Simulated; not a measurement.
# GeH2O (singlet): SPW92, PBE, r2SCAN, PBE0, B3LYP over a scan of the distance Ge1–O2, cc-pVTZ, part 2 of 3

Gaussian basis; cc-pVTZ, all electrons in the functionals.

### Step 15. r2SCAN, 1.791 Å

in.yaml

```yaml
crystal:
  periodic: [false, false, false]
  atoms:
    - {symbol: Ge, position_ang: [0.000000, -0.045054, 0.336205]}
    - {symbol: O, position_ang: [0.000000, 0.151798, -1.443563]}
    - {symbol: H, position_ang: [0.000000, 1.535873, 0.576619]}
    - {symbol: H, position_ang: [0.000000, -0.698502, -1.891995]}
basis:
  gaussian: {orbitals: cc-pVTZ}
hamiltonian: {xc: {name: r2SCAN}}
```

On the command line:

```sh
$ dft run in.yaml --threads 1 --pin off --events-out ev --progress --plain --max-ram 8192MiB --backend cpu
```

Log, shortened:

```text
Functional definition: r2SCAN
  name "r2SCAN"
  cite "Furness, Kaplan, Ning, Perdew & Sun, J. Phys. Chem. Lett. 11, 8208 (2020) doi:10.1021/acs.jpclett.0c02405"
  cite "Furness, Kaplan, Ning, Perdew & Sun, J. Phys. Chem. Lett. 11, 9248 (2020) doi:10.1021/acs.jpclett.0c03077"
  parent r2scan
[...]
644 factors; their error is unknown
[...]
mean field -58598.16449629 eV, -2153.4428259763 hartree, gradient 1.1e-5 eV, S^2 0.000000; 0 other end points of the search recorded, 0 dependent functions left out
reference -58598.16450537 eV, -2153.4428263099 hartree; 21, 21 occupied and 80, 80 virtual orbitals, 644 factors
Total energy: -58598.16450537 eV, -2153.4428263099 hartree
```

It took 2.7 s on 1 thread of AMD EPYC 7R13, shared host.

### Step 16. r2SCAN, 2.004 Å

in.yaml

```yaml
crystal:
  periodic: [false, false, false]
  atoms:
    - {symbol: Ge, position_ang: [0.000000, -0.049455, 0.375994]}
    - {symbol: O, position_ang: [0.000000, 0.170855, -1.615860]}
    - {symbol: H, position_ang: [0.000000, 1.531472, 0.616408]}
    - {symbol: H, position_ang: [0.000000, -0.679445, -2.064292]}
basis:
  gaussian: {orbitals: cc-pVTZ}
hamiltonian: {xc: {name: r2SCAN}}
```

Launched as before.

Log, shortened:

```text
Functional definition: r2SCAN
  name "r2SCAN"
  cite "Furness, Kaplan, Ning, Perdew & Sun, J. Phys. Chem. Lett. 11, 8208 (2020) doi:10.1021/acs.jpclett.0c02405"
  cite "Furness, Kaplan, Ning, Perdew & Sun, J. Phys. Chem. Lett. 11, 9248 (2020) doi:10.1021/acs.jpclett.0c03077"
  parent r2scan
[...]
644 factors; their error is unknown
[...]
mean field -58597.77507758 eV, -2153.4285151025 hartree, gradient 2.3e-5 eV, S^2 0.000000; 0 other end points of the search recorded, 0 dependent functions left out
reference -58597.77508678 eV, -2153.4285154407 hartree; 21, 21 occupied and 80, 80 virtual orbitals, 644 factors
Total energy: -58597.77508678 eV, -2153.4285154407 hartree
```

Run time: 2.3 s. Hardware: 1 thread of AMD EPYC 7R13, shared host.

From 1.791 Å: +37.6 kJ/mol.

### Step 17. r2SCAN, 2.451 Å

in.yaml

```yaml
crystal:
  periodic: [false, false, false]
  atoms:
    - {symbol: Ge, position_ang: [0.000000, -0.058674, 0.459344]}
    - {symbol: O, position_ang: [0.000000, 0.210777, -1.976800]}
    - {symbol: H, position_ang: [0.000000, 1.522253, 0.699758]}
    - {symbol: H, position_ang: [0.000000, -0.639523, -2.425232]}
basis:
  gaussian: {orbitals: cc-pVTZ}
magnetization: {spin_polarized: true, initial_magnetization: 0}
hamiltonian: {xc: {name: r2SCAN}}
output: {forces: true}
```

Same command.

Log, shortened:

```text
Functional definition: r2SCAN
  name "r2SCAN"
  cite "Furness, Kaplan, Ning, Perdew & Sun, J. Phys. Chem. Lett. 11, 8208 (2020) doi:10.1021/acs.jpclett.0c02405"
  cite "Furness, Kaplan, Ning, Perdew & Sun, J. Phys. Chem. Lett. 11, 9248 (2020) doi:10.1021/acs.jpclett.0c03077"
  parent r2scan
[...]
644 factors; their error is unknown
[...]
Total energy: -58596.17772750 eV, -2153.3698135698 hartree
Atom 0 at     0.000000    -0.058674     0.459344 Å, force     0.000000     0.119669    -3.291429 eV/Å
Atom 1 at     0.000000     0.210777    -1.976800 Å, force     0.000000     0.411059     3.181353 eV/Å
Atom 2 at     0.000000     1.522253     0.699758 Å, force    -0.000000    -0.082913    -0.241865 eV/Å
Atom 3 at     0.000000    -0.639523    -2.425232 Å, force    -0.000000    -0.447815     0.351940 eV/Å
Dipole moment:    -0.000000    -0.292406     0.564175 e Å
```

Run time: 8 s. Hardware: 1 thread of AMD EPYC 7R13, shared host.

From the report: ⟨S²⟩ of the determinant 0.000 (pure singlet: 0.00).

From 1.791 Å: +191.7 kJ/mol.

### Step 18. r2SCAN, 3.260 Å

in.yaml

```yaml
crystal:
  periodic: [false, false, false]
  atoms:
    - {symbol: Ge, position_ang: [0.000000, -0.075359, 0.610197]}
    - {symbol: O, position_ang: [0.000000, 0.283030, -2.630044]}
    - {symbol: H, position_ang: [0.000000, 1.505568, 0.850611]}
    - {symbol: H, position_ang: [0.000000, -0.567270, -3.078476]}
basis:
  gaussian: {orbitals: cc-pVTZ}
magnetization: {spin_polarized: true, initial_magnetization: 0}
hamiltonian: {xc: {name: r2SCAN}}
output: {forces: true}
```

The command is unchanged.

Log:

```text
Functional definition: r2SCAN
  name "r2SCAN"
  cite "Furness, Kaplan, Ning, Perdew & Sun, J. Phys. Chem. Lett. 11, 8208 (2020) doi:10.1021/acs.jpclett.0c02405"
  cite "Furness, Kaplan, Ning, Perdew & Sun, J. Phys. Chem. Lett. 11, 9248 (2020) doi:10.1021/acs.jpclett.0c03077"
  parent r2scan
  parameter k0 = 0.174
  parameter k1 = 0.065
  parameter a1 = 4.9479
  exchange = r2scan_x(k0 = k0, k1 = k1, a1 = a1)
  correlation = r2scan_c
644 factors; their error is unknown
mean field evaluation 1: about -58582.4036 eV, gradient 5.1e1 eV
mean field evaluation 2: about -58295.5826 eV, gradient 1.2e2 eV
mean field evaluation 4: about -58591.9788 eV, gradient 1.8e1 eV
mean field evaluation 8: about -58591.9794 eV, gradient 1.8e1 eV
mean field evaluation 16: about -58594.0500 eV, gradient 2.4e-5 eV
mean field evaluation 32: about -58594.2270 eV, gradient 1.9e0 eV
mean field evaluation 64: about -58594.2273 eV, gradient 4.7e-2 eV
mean field evaluation 96: about -58585.4498 eV, gradient 3.5e1 eV
mean field evaluation 128: about -58593.3100 eV, gradient 8.3e0 eV
mean field evaluation 160: about -58594.2361 eV, gradient 8.7e-2 eV
mean field evaluation 192: about -58588.9212 eV, gradient 2.0e1 eV
mean field evaluation 224: about -58592.6382 eV, gradient 8.2e0 eV
mean field -58594.26535775 eV, -2153.2995352776 hartree, gradient 2.7e-8 eV, S^2 0.586383; 18 other end points of the search recorded, 0 dependent functions left out
the calculation of the forces begins
reference -58594.26537034 eV, -2153.2995357405 hartree; 21, 21 occupied and 80, 80 virtual orbitals, 644 factors
Total energy: -58594.26537034 eV, -2153.2995357405 hartree
Atom 0 at     0.000000    -0.075359     0.610197 Å, force     0.000000     0.084731    -0.946927 eV/Å
Atom 1 at     0.000000     0.283030    -2.630044 Å, force    -0.000000     0.487056     1.007661 eV/Å
Atom 2 at     0.000000     1.505568     0.850611 Å, force     0.000000    -0.095812    -0.114097 eV/Å
Atom 3 at     0.000000    -0.567270    -3.078476 Å, force     0.000000    -0.475975     0.053363 eV/Å
Dipole moment:    -0.000000    -0.314830     0.596072 e Å
```

Run time: 75 s. Hardware: 1 thread of AMD EPYC 7R13, shared host.

From the report: ⟨S²⟩ of the determinant 0.586 (pure singlet: 0.00). The determinant is far from a pure spin state, so its energy mixes those of several spin states (harmless only where they are near-degenerate, as at dissociation).

From 1.791 Å: +376.2 kJ/mol.

### Step 19. r2SCAN, 4.722 Å

in.yaml

```yaml
crystal:
  periodic: [false, false, false]
  atoms:
    - {symbol: Ge, position_ang: [0.000000, -0.105511, 0.882812]}
    - {symbol: O, position_ang: [0.000000, 0.413602, -3.810567]}
    - {symbol: H, position_ang: [0.000000, 1.475416, 1.123226]}
    - {symbol: H, position_ang: [0.000000, -0.436698, -4.258999]}
basis:
  gaussian: {orbitals: cc-pVTZ}
magnetization: {spin_polarized: true, initial_magnetization: 0}
hamiltonian: {xc: {name: r2SCAN}}
```

Same command.

Log, shortened:

```text
Functional definition: r2SCAN
  name "r2SCAN"
  cite "Furness, Kaplan, Ning, Perdew & Sun, J. Phys. Chem. Lett. 11, 8208 (2020) doi:10.1021/acs.jpclett.0c02405"
  cite "Furness, Kaplan, Ning, Perdew & Sun, J. Phys. Chem. Lett. 11, 9248 (2020) doi:10.1021/acs.jpclett.0c03077"
  parent r2scan
[...]
644 factors; their error is unknown
[...]
mean field -58593.70371721 eV, -2153.2788953685 hartree, gradient 1.1e-7 eV, S^2 0.912208; 26 other end points of the search recorded, 0 dependent functions left out
reference -58593.70373060 eV, -2153.2788958607 hartree; 21, 21 occupied and 80, 80 virtual orbitals, 644 factors
Total energy: -58593.70373060 eV, -2153.2788958607 hartree
```

It took 2.8 min on 1 thread of AMD EPYC 7R13, shared host.

From the report: ⟨S²⟩ of the determinant 0.912 (pure singlet: 0.00). The determinant is far from a pure spin state, so its energy mixes those of several spin states (harmless only where they are near-degenerate, as at dissociation).

From 1.791 Å: +430.4 kJ/mol.

### Step 20. PBE0, 1.587 Å

in.yaml

```yaml
crystal:
  periodic: [false, false, false]
  atoms:
    - {symbol: Ge, position_ang: [0.000000, -0.040854, 0.298237]}
    - {symbol: O, position_ang: [0.000000, 0.133613, -1.279144]}
    - {symbol: H, position_ang: [0.000000, 1.540073, 0.538651]}
    - {symbol: H, position_ang: [0.000000, -0.716687, -1.727576]}
basis:
  gaussian: {orbitals: cc-pVTZ}
hamiltonian: {xc: {name: PBE0}}
output: {forces: true, orbitals: {seedname: orbitals}}
```

The command is unchanged.

Log, shortened:

```text
Functional definition: PBE0
  name "PBE0"
  cite "Adamo & Barone, J. Chem. Phys. 110, 6158 (1999) doi:10.1063/1.478522"
  cite "Perdew, Burke & Ernzerhof, Phys. Rev. Lett. 77, 3865 (1996) doi:10.1103/PhysRevLett.77.3865"
  parent pbe
[...]
701 factors; their error is unknown
[...]
mean field -58589.38248385 eV, -2153.1200929718 hartree, gradient 8.1e-6 eV, S^2 0.000000; 0 other end points of the search recorded, 0 dependent functions left out
[...]
Total energy: -58589.38250606 eV, -2153.1200937878 hartree
Atom 0 at     0.000000    -0.040854     0.298237 Å, force    -0.000000    -0.556260     8.330838 eV/Å
Atom 1 at     0.000000     0.133613    -1.279144 Å, force    -0.000000     0.242942    -8.239796 eV/Å
Atom 2 at     0.000000     1.540073     0.538651 Å, force     0.000000     0.084092     0.243127 eV/Å
Atom 3 at     0.000000    -0.716687    -1.727576 Å, force     0.000000     0.229226    -0.334169 eV/Å
Dipole moment:     0.000000    -0.281871    -0.195900 e Å
```

Run time: 3.3 s. Hardware: 1 thread of AMD EPYC 7R13, shared host.

### Step 21. PBE0, 1.791 Å

in.yaml

```yaml
crystal:
  periodic: [false, false, false]
  atoms:
    - {symbol: Ge, position_ang: [0.000000, -0.045054, 0.336205]}
    - {symbol: O, position_ang: [0.000000, 0.151798, -1.443563]}
    - {symbol: H, position_ang: [0.000000, 1.535873, 0.576619]}
    - {symbol: H, position_ang: [0.000000, -0.698502, -1.891995]}
basis:
  gaussian: {orbitals: cc-pVTZ}
hamiltonian: {xc: {name: PBE0}}
output: {orbitals: {seedname: orbitals}}
```

The command is unchanged.

Log, shortened:

```text
Functional definition: PBE0
  name "PBE0"
  cite "Adamo & Barone, J. Chem. Phys. 110, 6158 (1999) doi:10.1063/1.478522"
  cite "Perdew, Burke & Ernzerhof, Phys. Rev. Lett. 77, 3865 (1996) doi:10.1103/PhysRevLett.77.3865"
  parent pbe
[...]
701 factors; their error is unknown
[...]
mean field -58590.09751306 eV, -2153.1463698105 hartree, gradient 8.3e-5 eV, S^2 0.000000; 0 other end points of the search recorded, 0 dependent functions left out
reference -58590.09753543 eV, -2153.1463706327 hartree; 21, 21 occupied and 80, 80 virtual orbitals, 701 factors
Total energy: -58590.09753543 eV, -2153.1463706327 hartree
```

Run time: 2.1 s. Hardware: 1 thread of AMD EPYC 7R13, shared host.

### Step 22. PBE0, 2.004 Å

in.yaml

```yaml
crystal:
  periodic: [false, false, false]
  atoms:
    - {symbol: Ge, position_ang: [0.000000, -0.049455, 0.375994]}
    - {symbol: O, position_ang: [0.000000, 0.170855, -1.615860]}
    - {symbol: H, position_ang: [0.000000, 1.531472, 0.616408]}
    - {symbol: H, position_ang: [0.000000, -0.679445, -2.064292]}
basis:
  gaussian: {orbitals: cc-pVTZ}
hamiltonian: {xc: {name: PBE0}}
output: {orbitals: {seedname: orbitals}}
```

Launched as before.

Log, shortened:

```text
Functional definition: PBE0
  name "PBE0"
  cite "Adamo & Barone, J. Chem. Phys. 110, 6158 (1999) doi:10.1063/1.478522"
  cite "Perdew, Burke & Ernzerhof, Phys. Rev. Lett. 77, 3865 (1996) doi:10.1103/PhysRevLett.77.3865"
  parent pbe
[...]
701 factors; their error is unknown
[...]
mean field -58589.69089870 eV, -2153.1314270082 hartree, gradient 1.1e-5 eV, S^2 0.000000; 0 other end points of the search recorded, 0 dependent functions left out
reference -58589.69092154 eV, -2153.1314278476 hartree; 21, 21 occupied and 80, 80 virtual orbitals, 701 factors
Total energy: -58589.69092154 eV, -2153.1314278476 hartree
```

It took 1.6 s on 1 thread of AMD EPYC 7R13, shared host.

From 1.791 Å: +39.2 kJ/mol.

### Step 23. PBE0, 2.451 Å

in.yaml

```yaml
crystal:
  periodic: [false, false, false]
  atoms:
    - {symbol: Ge, position_ang: [0.000000, -0.058674, 0.459344]}
    - {symbol: O, position_ang: [0.000000, 0.210777, -1.976800]}
    - {symbol: H, position_ang: [0.000000, 1.522253, 0.699758]}
    - {symbol: H, position_ang: [0.000000, -0.639523, -2.425232]}
basis:
  gaussian: {orbitals: cc-pVTZ}
magnetization: {spin_polarized: true, initial_magnetization: 0}
hamiltonian: {xc: {name: PBE0}}
output: {forces: true, orbitals: {seedname: orbitals}}
```

Launched as before.

Log, shortened:

```text
Functional definition: PBE0
  name "PBE0"
  cite "Adamo & Barone, J. Chem. Phys. 110, 6158 (1999) doi:10.1063/1.478522"
  cite "Perdew, Burke & Ernzerhof, Phys. Rev. Lett. 77, 3865 (1996) doi:10.1103/PhysRevLett.77.3865"
  parent pbe
[...]
701 factors; their error is unknown
[...]
mean field -58588.03842019 eV, -2153.0706995431 hartree, gradient 3.1e-5 eV, S^2 0.000000; 2 other end points of the search recorded, 0 dependent functions left out
[...]
Total energy: -58588.03844378 eV, -2153.0707004103 hartree
Atom 0 at     0.000000    -0.058674     0.459344 Å, force    -0.000000     0.116014    -3.458429 eV/Å
Atom 1 at     0.000000     0.210777    -1.976800 Å, force    -0.000000     0.186315     3.256164 eV/Å
Atom 2 at     0.000000     1.522253     0.699758 Å, force     0.000000    -0.041565    -0.218145 eV/Å
Atom 3 at     0.000000    -0.639523    -2.425232 Å, force     0.000000    -0.260764     0.420409 eV/Å
Dipole moment:    -0.000000    -0.299587     0.654729 e Å
```

It took 4.6 s on 1 thread of AMD EPYC 7R13, shared host.

From the report: ⟨S²⟩ of the determinant 0.000 (pure singlet: 0.00).

From 1.791 Å: +198.7 kJ/mol.

The fields below are evaluated on a grid from the run's orbitals.

Frontier orbitals at PBE0/cc-pVTZ (alpha spin), with the share of their density that lies nearest to each atom:

```tsv
orbital	energy (eV)	lies on
HOMO	-7.20	O2 85 %; H4 9 %
LUMO	-3.41	Ge1 78 %; H3 13 %; O2 8 %
```

ELF in a plane through or near 4 of the atoms.

Values, 10 rows by 14 columns:
```
0.00 0.00 0.00 0.00 0.00 0.00 0.01 0.08 0.26 0.22 0.05 0.00 0.00 0.00
0.00 0.00 0.00 0.00 0.00 0.01 0.27 0.88 0.96 0.96 0.87 0.15 0.00 0.00
0.00 0.00 0.00 0.00 0.00 0.02 0.41 0.92 0.85 0.89 0.90 0.36 0.02 0.00
0.00 0.00 0.01 0.30 0.32 0.09 0.23 0.31 0.60 0.30 0.51 0.13 0.01 0.00
0.00 0.00 0.11 0.85 0.92 0.49 0.42 0.18 0.66 0.37 0.44 0.19 0.02 0.00
0.00 0.00 0.10 0.66 0.90 0.41 0.81 0.27 0.26 0.94 0.99 0.95 0.37 0.00
0.00 0.00 0.01 0.17 0.62 0.82 0.77 0.08 0.38 1.00 1.00 0.99 0.55 0.00
0.00 0.00 0.00 0.06 0.37 0.62 0.32 0.01 0.09 0.96 0.98 0.78 0.09 0.00
0.00 0.00 0.00 0.00 0.02 0.04 0.01 0.00 0.00 0.12 0.12 0.01 0.00 0.00
0.00 0.00 0.00 0.00 0.00 0.00 0.00 0.00 0.00 0.00 0.00 0.00 0.00 0.00
```
The map spans 9.0 Å across and 6.8 Å up, centred on the molecule. Atoms in the plane (x, y in Å): Ge1 (1.0, 0.8), O2 (-1.1, -0.4), H3 (1.9, -0.5), H4 (-1.8, 0.2).

log10 of the density (e/Å³) in the same plane.

Ten even steps from ' ' (-4.0) to '@' (2.1):
```
                      ......::::::::::::......          
                    ......::::--------::::::....        
                    ..::::------======----::::....      
                  ..::::----============----::::..      
              ....::::----==++++++++++++====--::....    
          ....::::::----====++++****++++++==--::::..    
        ..::----==========++**##%%%%##**++==--::::..    
      ..::::============++++**%%@@@@##**++==----::..    
      ..::--==++++++++++++++**##@@@@##**++==----::..    
      ..::--++****####****++++**********++++==--::::..  
      ..::--++****######****++++++********++==--::::..  
      ..::--==++**##@@##****====++++******++==--::::..  
      ..::--==++****####**++======++++**++++==--::::    
        ..::--==++******++++==--====++++++==----::..    
          ..----==========----------======----::::..    
          ..::::----==------::::::::--------::::..      
              ..::::::::::..........::::::::....        
                  ......          ..........            
                                                        
                                                        
```
The map spans 9.0 Å across and 6.8 Å up, centred on the molecule. Atoms in the plane (x, y in Å): Ge1 (1.0, 0.8), O2 (-1.1, -0.4), H3 (1.9, -0.5), H4 (-1.8, 0.2).

On the surface of density 0.002 e/bohr³ the electrostatic potential runs from -2.28 V near O2 to 2.81 V near Ge1.

### Step 24. PBE0, 3.260 Å

in.yaml

```yaml
crystal:
  periodic: [false, false, false]
  atoms:
    - {symbol: Ge, position_ang: [0.000000, -0.075359, 0.610197]}
    - {symbol: O, position_ang: [0.000000, 0.283030, -2.630044]}
    - {symbol: H, position_ang: [0.000000, 1.505568, 0.850611]}
    - {symbol: H, position_ang: [0.000000, -0.567270, -3.078476]}
basis:
  gaussian: {orbitals: cc-pVTZ}
magnetization: {spin_polarized: true, initial_magnetization: 0}
hamiltonian: {xc: {name: PBE0}}
output: {forces: true, orbitals: {seedname: orbitals}}
```

Same command.

Log, shortened:

```text
Functional definition: PBE0
  name "PBE0"
  cite "Adamo & Barone, J. Chem. Phys. 110, 6158 (1999) doi:10.1063/1.478522"
  cite "Perdew, Burke & Ernzerhof, Phys. Rev. Lett. 77, 3865 (1996) doi:10.1103/PhysRevLett.77.3865"
  parent pbe
[...]
701 factors; their error is unknown
[...]
mean field -58586.15676471 eV, -2153.0015499796 hartree, gradient 1.9e-7 eV, S^2 0.657274; 7 other end points of the search recorded, 0 dependent functions left out
[...]
Total energy: -58586.15679006 eV, -2153.0015509115 hartree
Atom 0 at     0.000000    -0.075359     0.610197 Å, force    -0.000000     0.031885    -0.872408 eV/Å
Atom 1 at     0.000000     0.283030    -2.630044 Å, force    -0.000000     0.383681     0.863875 eV/Å
Atom 2 at     0.000000     1.505568     0.850611 Å, force     0.000000    -0.042835    -0.088786 eV/Å
Atom 3 at     0.000000    -0.567270    -3.078476 Å, force     0.000000    -0.372731     0.097319 eV/Å
Dipole moment:    -0.000000    -0.313522     0.516939 e Å
```

Wall time 20 s (1 thread of AMD EPYC 7R13, shared host); peak memory 0.32 GiB.

From the report: ⟨S²⟩ of the determinant 0.657 (pure singlet: 0.00). The determinant is far from a pure spin state, so its energy mixes those of several spin states (harmless only where they are near-degenerate, as at dissociation).

From 1.791 Å: +380.2 kJ/mol.

(Continued in part 3 of 3.)
